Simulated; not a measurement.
# GePt3: element swaps in one structure, part 2 of 3

Aim: put other elements on the sites of GePt3 (Ge → Ga), relax each crystal within the symmetry of the start, and see how size, gap and stability follow.

DFT r2SCAN, scalar-relativistic, plane waves, PAW. The steps go on from the part before.

### Step 4. Coarse relaxation (GaPt3)

input.yaml, as its differences from that of step 3:

```diff
@@ -17,3 +17,3 @@
 kpoints:
-  mp_grid: { grid: [4, 4, 4] }
+  mp_grid: { grid: [4, 4, 6] }
 hamiltonian:
@@ -26 +26,6 @@
   eigenvalues: true
+relax:
+  adjacent_minimum: "off"
+  f_tol: 0.05
+  max_steps: 60
+  cell: { stress_tol: 0.5 }
```

Started as:

```
$ dft run input.yaml --threads 2 --pin off --max-ram 5120MiB --backend cpu --events-out ev --progress --plain --runs-dir out
```

Standard output:

```text
Warning: RAYON_NUM_THREADS=2 ignored (pool sized by the plan → 2); use --threads N
Engine: dft, x86_64-unknown-linux-gnu
Pseudopotentials: kind: paw
Pseudopotential: Ga, paw, valence charge 13, recommended cutoff 500 eV (meta_gga), Ga.paw
Pseudopotential: Pt, paw, valence charge 18, recommended cutoff 500 eV (meta_gga), Pt.paw
Functional definition: r2SCAN
  parameter k0 = 0.174
  parameter k1 = 0.065
  parameter a1 = 4.9479
  exchange = r2scan_x(k0 = k0, k1 = k1, a1 = a1)
  correlation = r2scan_c
Crystal: 8 atoms, lattice volume = 123.898 Å³
Basis set: ecut = 500 eV, 3149 PW (Γ), exchange–correlation on 180×180×180 points (64 copies of the dense FFT grid, shifted against one another)
Bands: 81, of which v1, the nominal top of the filled ones, is band 67 counted from 1 (66 counted from 0)
Symmetry: 4 space group operations
Space group: C2/m (ITA 12), of the structure as read, at distance tolerance 5.0e-5 Å
k-points: 34 of 96
Non-local potential: Ga, projectors of the file, l = 0: 2, l = 1: 2, l = 2: 3, l = 3: 1
Non-local potential: Pt, projectors of the file, l = 0: 3, l = 1: 2, l = 2: 2, l = 3: 1
PAW form: soft (Blöchl's): semilocal exchange-correlation on the pseudo side does not see the compensation charge
PAW frozen core: Ga, regenerated for the run's functional (the file was generated under x = pbe(κ = 0.804, μ = 0.2195149727645171), c = pbe(β = 0.06672455060314922))
PAW frozen core: Pt, regenerated for the run's functional (the file was generated under x = pbe(κ = 0.804, μ = 0.2195149727645171), c = pbe(β = 0.06672455060314922))
PAW one-centre angular grid: Ga, 590 points (default); XC on 160 Gauss nodes
PAW one-centre angular grid: Pt, 590 points (default); XC on 160 Gauss nodes
Initial density: superposition of atomic densities (neutral atoms: chi_scale 0, normalization atom), corrected by the library's trained network
Initial wavefunctions: pseudopotential atomic-orbital guess
Functional: x = r2scan, c = r2scan; τ floored in thin density (d = 2e-4 eV/Å³)
SCF iter   1: F=—  HF=-82804.695503 eV  |F-HF|=—  |Δ(HF+E_count)|=         —  Δρ=1.33e-2  dr2=1.75e-1  dr2_τ=6.67e-2  ethr=1.77e-3  ⟨swp⟩=5.5  Hψ=9519  notcnv=0  defer=87
preconditioner: auto → Kerker (q_TF=auto, 2.764 Å⁻¹)  [metal: Δε(μ)=0.053 eV  Ē_g=11.828 eV  σ=0.100 eV  W_gap=0.29  n_scr=54 (ndim 8)  ℏωp=30.9 eV  f_vac=0.000  D(μ)=4.26/eV (n_scr^D=26)]
SCF iter   2: F=—  HF=-82804.730779 eV  |F-HF|=—  |Δ(HF+E_count)|=   3.53e-2  Δρ=5.80e-3  dr2=2.84e-2  dr2_τ=4.18e-3  ethr=1.31e-4  ⟨swp⟩=2.0  Hψ=4882  notcnv=0  defer=247
SCF iter   3: F=—  HF=-82804.735069 eV  |F-HF|=—  |Δ(HF+E_count)|=   4.29e-3  Δρ=2.45e-3  dr2=4.31e-3  dr2_τ=2.27e-4  ethr=2.12e-5  ⟨swp⟩=2.1  Hψ=3534  notcnv=0  defer=247
SCF iter   4: F=—  HF=-82804.736161 eV  |F-HF|=—  |Δ(HF+E_count)|=   1.09e-3  Δρ=8.52e-4  dr2=7.46e-4  dr2_τ=3.83e-5  ethr=3.22e-6  ⟨swp⟩=2.8  Hψ=4104  notcnv=0  defer=247
SCF iter   5: F=—  HF=-82804.736460 eV  |F-HF|=—  |Δ(HF+E_count)|=   2.99e-4  Δρ=3.18e-4  dr2=1.18e-4  dr2_τ=7.69e-6  ethr=5.57e-7  ⟨swp⟩=2.0  Hψ=3903  notcnv=0  defer=247
SCF iter   6: F=—  HF=-82804.736547 eV  |F-HF|=—  |Δ(HF+E_count)|=   8.63e-5  Δρ=1.46e-4  dr2=3.88e-5  dr2_τ=6.08e-6  ethr=8.78e-8  ⟨swp⟩=2.0  Hψ=3973  notcnv=0  defer=247
SCF iter   7: F=—  HF=-82804.736827 eV  |F-HF|=—  |Δ(HF+E_count)|=   2.80e-4  Δρ=4.54e-5  dr2=2.42e-6  dr2_τ=2.68e-7  ethr=2.89e-8  ⟨swp⟩=2.0  Hψ=3632  notcnv=0  defer=247
SCF iter   8: F=—  HF=-82804.736828 eV  |F-HF|=—  |Δ(HF+E_count)|=   1.36e-6  Δρ=1.64e-5  dr2=3.77e-7  dr2_τ=3.08e-8  ethr=1.81e-9  ⟨swp⟩=2.0  Hψ=3633  notcnv=0  defer=247
SCF iter   9: F=-82804.736828 eV  HF=-82804.736828 eV  |F-HF|=4.94e-8  |Δ(HF+E_count)|=   9.77e-8  Δρ=6.61e-6  dr2=8.76e-8  dr2_τ=1.26e-8  ethr=7.46e-11  ⟨swp⟩=8.7  Hψ=12361  notcnv=0
SCF 1 converged in 9 iterations: F = -82804.736828 eV  dr2 = 8.76e-8
relax step   1: F+E_penalty+E_count = -82804.73682826 eV  Δ(F+E_penalty+E_count) = +0.000e0 eV  max|allowed force component| = 6.685e-1 eV/Å  Δτ_max = 0.0000 Å  P = -3.758 GPa  Ω = 123.898 Å³  (9 SCF iters, dr2 threshold 1.00e-7 eV, accepted)
Crystal: 8 atoms, lattice volume = 112.941 Å³
Basis set: ecut = 500 eV, 2837 PW (Γ), exchange–correlation on 180×180×180 points (64 copies of the dense FFT grid, shifted against one another)
Initial density: handed on by an earlier stage of this run
Initial wavefunctions: those handed on with the density
iter 1 solved again at ethr=2.10e-4 eV; its pass at ethr=3.10e-3 eV (dr2=2.82e-1 eV) is discarded
SCF iter   1: F=—  HF=-82802.551145 eV  |F-HF|=—  |Δ(HF+E_count)|=         —  Δρ=2.25e-2  dr2=2.80e-1  dr2_τ=1.87e1  ethr=2.10e-4  ⟨swp⟩=2.2  Hψ=15466  notcnv=0
preconditioner: auto → Kerker (q_TF=auto, 2.807 Å⁻¹)  [metal: Δε(μ)=0.008 eV  Ē_g=12.601 eV  σ=0.100 eV  W_gap=0.04  n_scr=50 (ndim 8)  ℏωp=32.4 eV  f_vac=0.000  D(μ)=4.69/eV (n_scr^D=42)]
SCF iter   2: F=—  HF=-82804.627011 eV  |F-HF|=—  |Δ(HF+E_count)|=    2.08e0  Δρ=1.24e-2  dr2=6.96e-2  dr2_τ=9.51e-3  ethr=2.09e-4  ⟨swp⟩=2.1  Hψ=5460  notcnv=0
SCF iter   3: F=—  HF=-82804.637143 eV  |F-HF|=—  |Δ(HF+E_count)|=   1.01e-2  Δρ=4.81e-3  dr2=1.22e-2  dr2_τ=2.14e-3  ethr=5.19e-5  ⟨swp⟩=2.1  Hψ=4793  notcnv=0  defer=155
SCF iter   4: F=—  HF=-82804.641285 eV  |F-HF|=—  |Δ(HF+E_count)|=   4.14e-3  Δρ=1.17e-3  dr2=1.11e-3  dr2_τ=1.07e-4  ethr=9.09e-6  ⟨swp⟩=2.0  Hψ=4173  notcnv=0  defer=155
SCF iter   5: F=—  HF=-82804.640760 eV  |F-HF|=—  |Δ(HF+E_count)|=   5.24e-4  Δρ=5.49e-4  dr2=2.79e-4  dr2_τ=1.08e-5  ethr=8.30e-7  ⟨swp⟩=2.3  Hψ=4235  notcnv=0  defer=155
SCF iter   6: F=—  HF=-82804.641130 eV  |F-HF|=—  |Δ(HF+E_count)|=   3.70e-4  Δρ=1.57e-4  dr2=4.41e-5  dr2_τ=3.50e-6  ethr=2.08e-7  ⟨swp⟩=2.0  Hψ=4123  notcnv=0  defer=155
SCF iter   7: F=—  HF=-82804.641139 eV  |F-HF|=—  |Δ(HF+E_count)|=   9.12e-6  Δρ=8.10e-5  dr2=8.92e-6  dr2_τ=9.88e-7  ethr=3.29e-8  ⟨swp⟩=2.0  Hψ=4075  notcnv=0  defer=155
SCF iter   8: F=—  HF=-82804.641140 eV  |F-HF|=—  |Δ(HF+E_count)|=   1.32e-6  Δρ=3.28e-5  dr2=1.80e-6  dr2_τ=1.70e-7  ethr=6.66e-9  ⟨swp⟩=2.0  Hψ=4272  notcnv=0  defer=155
SCF iter   9: F=-82804.641141 eV  HF=-82804.641141 eV  |F-HF|=3.80e-8  |Δ(HF+E_count)|=   2.69e-7  Δρ=1.25e-5  dr2=2.24e-7  dr2_τ=7.88e-9  ethr=5.97e-10  ⟨swp⟩=8.5  Hψ=13092  notcnv=0
SCF 2 converged in 9 iterations: F = -82804.641141 eV  dr2 = 2.24e-7
relax step   2: F+E_penalty+E_count = -82804.64114073 eV  Δ(F+E_penalty+E_count) = +9.569e-2 eV  max|allowed force component| = 7.282e-1 eV/Å  Δτ_max = 0.1482 Å  P = +17.133 GPa  Ω = 112.941 Å³  energy of the carried Pulay correction = +5.794e-3 eV  (9 SCF iters, dr2 threshold 8.00e-7 eV, rejected (line search))
Crystal: 8 atoms, lattice volume = 122.256 Å³
Basis set: ecut = 500 eV, 3127 PW (Γ), exchange–correlation on 180×180×180 points (64 copies of the dense FFT grid, shifted against one another)
iter 1 solved again at ethr=2.58e-4 eV; its pass at ethr=3.10e-3 eV (dr2=3.46e-1 eV) is discarded
SCF iter   1: F=—  HF=-82802.193166 eV  |F-HF|=—  |Δ(HF+E_count)|=         —  Δρ=1.82e-2  dr2=3.55e-1  dr2_τ=5.93e0  ethr=2.58e-4  ⟨swp⟩=2.0  Hψ=11801  notcnv=0
preconditioner: auto → Kerker (q_TF=auto, 2.770 Å⁻¹)  [metal: Δε(μ)=0.058 eV  Ē_g=11.830 eV  σ=0.100 eV  W_gap=0.30  n_scr=54 (ndim 8)  ℏωp=31.1 eV  f_vac=0.000  D(μ)=4.56/eV (n_scr^D=26)]
SCF iter   2: F=—  HF=-82804.945264 eV  |F-HF|=—  |Δ(HF+E_count)|=    2.75e0  Δρ=9.20e-3  dr2=5.88e-2  dr2_τ=2.62e-2  ethr=2.58e-4  ⟨swp⟩=2.0  Hψ=5473  notcnv=0
SCF iter   3: F=—  HF=-82804.945778 eV  |F-HF|=—  |Δ(HF+E_count)|=   5.14e-4  Δρ=5.91e-3  dr2=2.32e-2  dr2_τ=1.90e-3  ethr=4.38e-5  ⟨swp⟩=1.0  Hψ=3196  notcnv=0
SCF iter   4: F=—  HF=-82804.948905 eV  |F-HF|=—  |Δ(HF+E_count)|=   3.13e-3  Δρ=1.43e-3  dr2=2.21e-3  dr2_τ=3.95e-4  ethr=1.73e-5  ⟨swp⟩=2.0  Hψ=4530  notcnv=0
SCF iter   5: F=—  HF=-82804.948495 eV  |F-HF|=—  |Δ(HF+E_count)|=   4.10e-4  Δρ=6.80e-4  dr2=6.11e-4  dr2_τ=3.48e-5  ethr=1.65e-6  ⟨swp⟩=2.9  Hψ=4622  notcnv=0
SCF iter   6: F=—  HF=-82804.948331 eV  |F-HF|=—  |Δ(HF+E_count)|=   1.64e-4  Δρ=2.53e-4  dr2=1.02e-4  dr2_τ=4.61e-6  ethr=4.56e-7  ⟨swp⟩=2.0  Hψ=3662  notcnv=0
SCF iter   7: F=—  HF=-82804.948328 eV  |F-HF|=—  |Δ(HF+E_count)|=   2.65e-6  Δρ=9.84e-5  dr2=1.67e-5  dr2_τ=1.36e-6  ethr=7.63e-8  ⟨swp⟩=2.0  Hψ=3611  notcnv=0
SCF iter   8: F=—  HF=-82804.948331 eV  |F-HF|=—  |Δ(HF+E_count)|=   2.50e-6  Δρ=4.42e-5  dr2=2.97e-6  dr2_τ=3.89e-7  ethr=1.24e-8  ⟨swp⟩=2.0  Hψ=3653  notcnv=0
SCF iter   9: F=—  HF=-82804.948593 eV  |F-HF|=—  |Δ(HF+E_count)|=   2.62e-4  Δρ=1.74e-5  dr2=5.11e-7  dr2_τ=4.98e-8  ethr=2.22e-9  ⟨swp⟩=2.1  Hψ=3740  notcnv=0
SCF iter  10: F=—  HF=-82804.948593 eV  |F-HF|=—  |Δ(HF+E_count)|=   2.73e-8  Δρ=3.55e-6  dr2=1.39e-8  dr2_τ=1.75e-9  ethr=3.81e-10  ⟨swp⟩=2.0  Hψ=3725  notcnv=0
SCF iter  11: F=-82804.948593 eV  HF=-82804.948593 eV  |F-HF|=1.44e-9  |Δ(HF+E_count)|=   1.17e-8  Δρ=1.40e-6  dr2=3.10e-9  dr2_τ=5.71e-10  ethr=5.97e-12  ⟨swp⟩=8.4  Hψ=12780  notcnv=0
SCF 3 converged in 11 iterations: F = -82804.948593 eV  dr2 = 3.10e-9
relax step   3: F+E_penalty+E_count = -82804.94859284 eV  Δ(F+E_penalty+E_count) = -2.118e-1 eV  max|allowed force component| = 2.419e-1 eV/Å  Δτ_max = 0.0813 Å  P = -2.695 GPa  Ω = 122.256 Å³  energy of the carried Pulay correction = +8.355e-4 eV  (11 SCF iters, accepted)
[... 14 lines left out ...]
relax step   4: F+E_penalty+E_count = -82805.05663080 eV  Δ(F+E_penalty+E_count) = -1.080e-1 eV  max|allowed force component| = 2.070e-1 eV/Å  Δτ_max = 0.0874 Å  P = +1.158 GPa  Ω = 119.468 Å³  energy of the carried Pulay correction = +2.280e-3 eV  (9 SCF iters, dr2 threshold 8.00e-7 eV, accepted)
[... 14 lines left out ...]
relax step   5: F+E_penalty+E_count = -82805.08930698 eV  Δ(F+E_penalty+E_count) = -3.268e-2 eV  max|allowed force component| = 4.199e-2 eV/Å  Δτ_max = 0.1079 Å  P = -0.042 GPa  Ω = 119.769 Å³  energy of the carried Pulay correction = +2.122e-3 eV  (9 SCF iters, dr2 threshold 8.00e-7 eV, accepted)
Initial wavefunctions: pseudopotential atomic-orbital guess (no wavefunctions were taken with the density)
iter 1 solved again at ethr=3.59e-8 eV; its pass at ethr=3.10e-3 eV (dr2=4.81e-5 eV) is discarded
SCF iter   1: F=—  HF=-82805.087287 eV  |F-HF|=—  |Δ(HF+E_count)|=         —  Δρ=1.37e-4  dr2=2.30e-6  dr2_τ=1.71e-5  ethr=3.59e-8  ⟨swp⟩=3.8  Hψ=17137  notcnv=0
preconditioner: auto → Kerker (q_TF=auto, 2.780 Å⁻¹)  [metal: Δε(μ)=0.005 eV  Ē_g=12.026 eV  σ=0.100 eV  W_gap=0.03  n_scr=50 (ndim 8)  ℏωp=31.5 eV  f_vac=0.000  D(μ)=5.24/eV (n_scr^D=58)]
SCF iter   2: F=—  HF=-82805.087582 eV  |F-HF|=—  |Δ(HF+E_count)|=   2.95e-4  Δρ=7.32e-5  dr2=8.99e-7  dr2_τ=1.71e-6  ethr=1.72e-9  ⟨swp⟩=2.0  Hψ=4395  notcnv=0
SCF iter   3: F=—  HF=-82805.087596 eV  |F-HF|=—  |Δ(HF+E_count)|=   1.49e-5  Δρ=1.23e-5  dr2=6.06e-8  dr2_τ=3.83e-8  ethr=6.71e-10  ⟨swp⟩=2.0  Hψ=4205  notcnv=0
SCF iter   4: F=—  HF=-82805.087597 eV  |F-HF|=—  |Δ(HF+E_count)|=   1.86e-7  Δρ=4.76e-6  dr2=1.91e-8  dr2_τ=3.29e-9  ethr=4.52e-11  ⟨swp⟩=2.0  Hψ=4241  notcnv=0
SCF iter   5: F=-82805.087597 eV  HF=-82805.087597 eV  |F-HF|=1.69e-9  |Δ(HF+E_count)|=   3.99e-8  Δρ=1.56e-6  dr2=2.79e-9  dr2_τ=2.08e-10  ethr=5.97e-12  ⟨swp⟩=4.7  Hψ=10335  notcnv=0
SCF 6 converged in 5 iterations: F = -82805.087597 eV  dr2 = 2.79e-9
relax step   6: F+E_penalty+E_count = -82805.08759662 eV  Δ(F+E_penalty+E_count) = +1.710e-3 eV  max|allowed force component| = 4.181e-2 eV/Å  Δτ_max = 0.0000 Å  P = -0.058 GPa  Ω = 119.769 Å³  stress off target by 2.55e-1 GPa  SCF on the basis re-selected at this cell (its energy is not comparable with the rows above)  (5 SCF iters)
basis re-selected at this cell: Δ(F+E_penalty+E_count) = +1.710e-3 eV, ΔP = -0.016 GPa vs the last step (what re-selecting the basis moved, of the pressure what is left beyond the Pulay correction that the steps carried, after the strain that the cell walked since its last selection, with what the two solves' SCF thresholds leave and, on support functions, any second-order correction that the steps lacked; it is no measure of the basis error at this ecutwfc). This SCF's stress stands 2.55e-1 GPa from its target on what of the cell is left free (relax.cell.stress_tol is 5.00e-1 GPa) and its largest allowed force component is 4.18e-2 eV/Å (relax.f_tol is 5.00e-2 eV/Å): within both
SCF converged after 5 iterations
Free energy (F): -82805.087597 eV
Harris-Foulkes:  -82805.087597 eV  (|F-HF|=1.69e-9)
Internal energy: -82805.061383 eV  (E = F + TS)
E sigma→0 (E₀):  -82805.074490 eV
Entropy (-TS):   -0.026213 eV (-3.277 meV/atom)
Fermi energy:    20.489614 eV
--- Per-component energies (eV) ---
  E_band       = -954.239199
  E_kinetic    = 4064.495878
  E_local      = -12224.768455  (includes V_loc(G=0)·N_el)
  E_nonlocal   = 2068.307032
  E_hartree    = 4898.286477
  E_xc         = -1628.637532
  E_vxc        = -2150.276758  (∫ρ·V_xc dr)
  E_paw        = -60892.392893  (= ΣΔE_a)
  E_vpaw       = -2645.262485  (= ΣTr[D̂ρ^β])
  E_aug_tail   = 0.000845  (compensation charges beyond the density's cutoff)
  E_vtau       = 136.693239  (kinetic-family band-sum trace: ∫τ·v_τ [+ j·A + Jᵃ·Aᵃ] dr)
  E_ewald      = -19087.657628
  E_core_change = -2.695106  (= ΣΔE_core)
  E_smearing   = -0.026213  (= −TS)
  E_closure    = 0.000000  (closes the sum)
  Σ components = -82805.087597   (vs F -82805.087597, Δ=0.00e0)
--- Forces (eV/Å), atoms counted from 1 ---
  atom   1  Ga    -0.00616521     0.00000000     0.00071966
  atom   2  Ga     0.00616521    -0.00000000    -0.00071966
  atom   3  Pt    -0.00000000     0.02182598    -0.00000000
  atom   4  Pt     0.00000000    -0.02182598     0.00000000
  atom   5  Pt    -0.03720158     0.00000000    -0.00842649
  atom   6  Pt     0.03720158    -0.00000000     0.00842649
  atom   7  Pt    -0.00000000    -0.04181011     0.00000000
  atom   8  Pt     0.00000000     0.04181011    -0.00000000
  max |Σ_I F_I| component: 0.00e0 eV/Å
--- Stress (GPa, compression-positive) ---
       -0.248848      -0.000000      -0.052279
       -0.000000      -0.106579       0.000000
       -0.052278       0.000000       0.182616
  P = ⅓ Tr σ = -0.0576 GPa (-0.576 kbar)
--- Band table (eV; the first three rows and the last of 34) ---
  k-point 0: bands = ["-79.8465", "-79.8253", "-79.8228", "-79.8194", "-79.8132", "-79.8089", "-33.7296", "-33.6628", "-33.6194", "-33.6181", "-33.6164", "-33.6149", "-33.5686", "-33.4821", "-33.4113", "-33.4110", "-33.3363", "-33.3329", "-33.3306", "-33.3306", "-33.3237", "-33.3091", "-33.2957", "-33.2942", "5.1950", "5.2011", "5.2028", "5.2032", "5.2093", "5.2200", "5.2252", "5.2252", "5.2811", "5.2834", "9.2176", "11.8046", "13.3398", "14.2061", "14.2390", "14.2407", "14.8233", "14.8242", "14.9304", "15.0011", "15.2684", "16.4889", "16.4981", "16.7860", "18.0121", "18.0209", "18.0210", "18.1056", "18.1088", "18.1093", "18.1152", "18.1556", "18.4001", "18.4051", "18.5714", "18.9571", "19.4294", "19.5330", "19.8296", "19.8327", "20.1732", "20.3624", "20.9069", "21.1890", "21.1993", "21.8218", "21.8435", "21.9060", "22.8769", "25.1714", "25.2532", "25.3810", "25.3898", "28.1087", "28.3998", "30.5801", "30.5925"]
  k-point 1: bands = ["-79.8445", "-79.8253", "-79.8228", "-79.8194", "-79.8133", "-79.8108", "-33.7053", "-33.6429", "-33.6144", "-33.6142", "-33.5897", "-33.5895", "-33.5687", "-33.4827", "-33.4183", "-33.4178", "-33.3561", "-33.3530", "-33.3493", "-33.3480", "-33.3304", "-33.3059", "-33.3029", "-33.3018", "5.1982", "5.2090", "5.2143", "5.2145", "5.2208", "5.2215", "5.2311", "5.2311", "5.2742", "5.2851", "9.5673", "11.9474", "13.5383", "14.2426", "14.2437", "14.4178", "14.7836", "14.9547", "14.9548", "15.3232", "15.3233", "16.4172", "16.4223", "16.8975", "16.9828", "17.2933", "17.2940", "17.6909", "17.6955", "17.6972", "17.9236", "17.9732", "18.6001", "18.6027", "18.6289", "19.1691", "19.3041", "19.4771", "19.8277", "19.9681", "20.1423", "20.1501", "20.1815", "20.9573", "20.9573", "21.3986", "22.8265", "22.8481", "23.6480", "25.4531", "25.8677", "25.8760", "26.5966", "28.3408", "28.8269", "30.4226", "30.4400"]
  k-point 2: bands = ["-79.8395", "-79.8253", "-79.8228", "-79.8195", "-79.8161", "-79.8130", "-33.6418", "-33.5890", "-33.5857", "-33.5854", "-33.5690", "-33.5420", "-33.5409", "-33.4840", "-33.4394", "-33.4385", "-33.4169", "-33.4129", "-33.3925", "-33.3907", "-33.3306", "-33.3178", "-33.3175", "-33.3040", "5.2044", "5.2223", "5.2247", "5.2375", "5.2377", "5.2428", "5.2429", "5.2466", "5.2606", "5.2875", "10.5628", "12.3470", "13.4976", "14.2104", "14.2110", "14.6146", "15.0185", "15.1867", "15.1895", "15.4755", "15.4853", "16.1994", "16.2157", "16.2172", "16.8506", "16.9782", "16.9799", "17.1775", "17.1825", "17.2792", "17.4002", "17.7972", "18.3849", "18.4064", "18.4083", "18.5628", "18.6595", "18.7581", "19.1665", "19.2313", "19.2335", "19.6810", "20.0024", "21.0433", "21.8949", "21.8964", "24.4322", "24.4505", "25.1922", "25.5074", "27.5264", "27.5295", "28.2191", "29.2553", "29.2750", "29.3177", "30.0319"]
  k-point 33: bands = ["-79.8332", "-79.8258", "-79.8253", "-79.8232", "-79.8195", "-79.8091", "-33.6214", "-33.6123", "-33.6012", "-33.5654", "-33.5086", "-33.5074", "-33.4884", "-33.4752", "-33.4589", "-33.4454", "-33.4402", "-33.4140", "-33.4137", "-33.3948", "-33.3665", "-33.3332", "-33.3318", "-33.3230", "5.2124", "5.2323", "5.2347", "5.2456", "5.2486", "5.2489", "5.2498", "5.2523", "5.2562", "5.2940", "11.6923", "12.5156", "12.8415", "13.9201", "14.0095", "14.4704", "14.9811", "15.1145", "15.1821", "15.4346", "15.8985", "16.0636", "16.1193", "16.1257", "16.5443", "16.5607", "17.1392", "17.2886", "17.2914", "17.4060", "17.5298", "17.6376", "17.7674", "17.8860", "18.0953", "18.2878", "18.3546", "18.7513", "18.9670", "19.5108", "19.6110", "19.6904", "19.7043", "21.0973", "22.0360", "22.1458", "24.2632", "25.9166", "26.6192", "27.0379", "27.0532", "28.1658", "28.3998", "29.0222", "29.0982", "29.9365", "30.0963"]
--- Relaxed structure (5 steps of the walk, 4 accepted, 1 SCFs on fresh bases) ---
  F+E_penalty+E_count = -82805.08759662 eV   max|allowed force component| = 4.181e-2 eV/Å   (the final SCF, on the basis selected at the relaxed cell)
  cell:  # Å, volume = 119.7689 Å³
    - [3.9057002473887397, -3.900748917710526, -0.0040640513395840405]
    - [3.9057002473887397, 3.900748917710526, -0.0040640513395840405]
    - [-3.9007772004396926, 0.0, 3.934734841478951]
  atoms:
    - { symbol: Ga, position: [0.25084945132387226, 0.25084945132387226, 0.5003905366891621] }
    - { symbol: Ga, position: [0.7491505486761277, 0.7491505486761277, 0.49960946331083766] }
    - { symbol: Pt, position: [0.2504680575415664, 0.7495319424584338, 0.5] }
    - { symbol: Pt, position: [0.7495319424584338, 0.2504680575415664, 0.5] }
    - { symbol: Pt, position: [0.7118575264738427, 0.7118575264738427, 0.0014527171855040141] }
    - { symbol: Pt, position: [0.2881424735261576, 0.2881424735261576, 0.9985472828144959] }
    - { symbol: Pt, position: [0.7890155329617586, 0.21098446703824125, -2.168404344971009e-19] }
    - { symbol: Pt, position: [0.21098446703824125, 0.7890155329617586, -2.168404344971009e-19] }
```

Wall time 55 s (2 threads of AMD EPYC 9R45 (Zen 5), shared host); peak memory 1.1 GiB.

The steps of the relaxation:

| step | E - E(step 1) (eV/cell) | largest force component (eV/Å) | pressure (GPa) | volume (Å³) |
| --- | --- | --- | --- | --- |
| 1 | 0.0000 | 0.6685 | -3.76 | 123.90 |
| 2 | 0.0957 | 0.7282 | 17.13 | 112.94 |
| 3 | -0.2118 | 0.2419 | -2.70 | 122.26 |
| 4 | -0.3198 | 0.2070 | 1.16 | 119.47 |
| 5 | -0.3525 | 0.0420 | -0.04 | 119.77 |
| 6 | -0.3508 | 0.0418 | -0.06 | 119.77 |

Step 1 is the start. Step 6 repeats the geometry before it on a plane-wave basis chosen anew for that cell, so its energy need not be comparable with the rows above. Step 2 was tried and not accepted.

Lengths and angles in the start's conventional setting:

|  | before | after | change |
| --- | --- | --- | --- |
| a (Å) | 7.887 | 7.861 | -0.3 % |
| b (Å) | 7.912 | 7.801 | -1.4 % |
| c (Å) | 5.492 | 5.541 | +0.9 % |
| β (°) | 133.69 | 135.18 | +1.1 % |
| volume (Å³/atom) | 15.49 | 14.97 | -3.3 % |
| shortest distance (Å) | 2.439 | 2.563 | +5.1 % |
| space group (0.01 Å) | C2/m | C2/m | same |

The run keeps the 4 symmetry operations of the start, so it could not have lowered the symmetry.

[end of part 2 of 3]
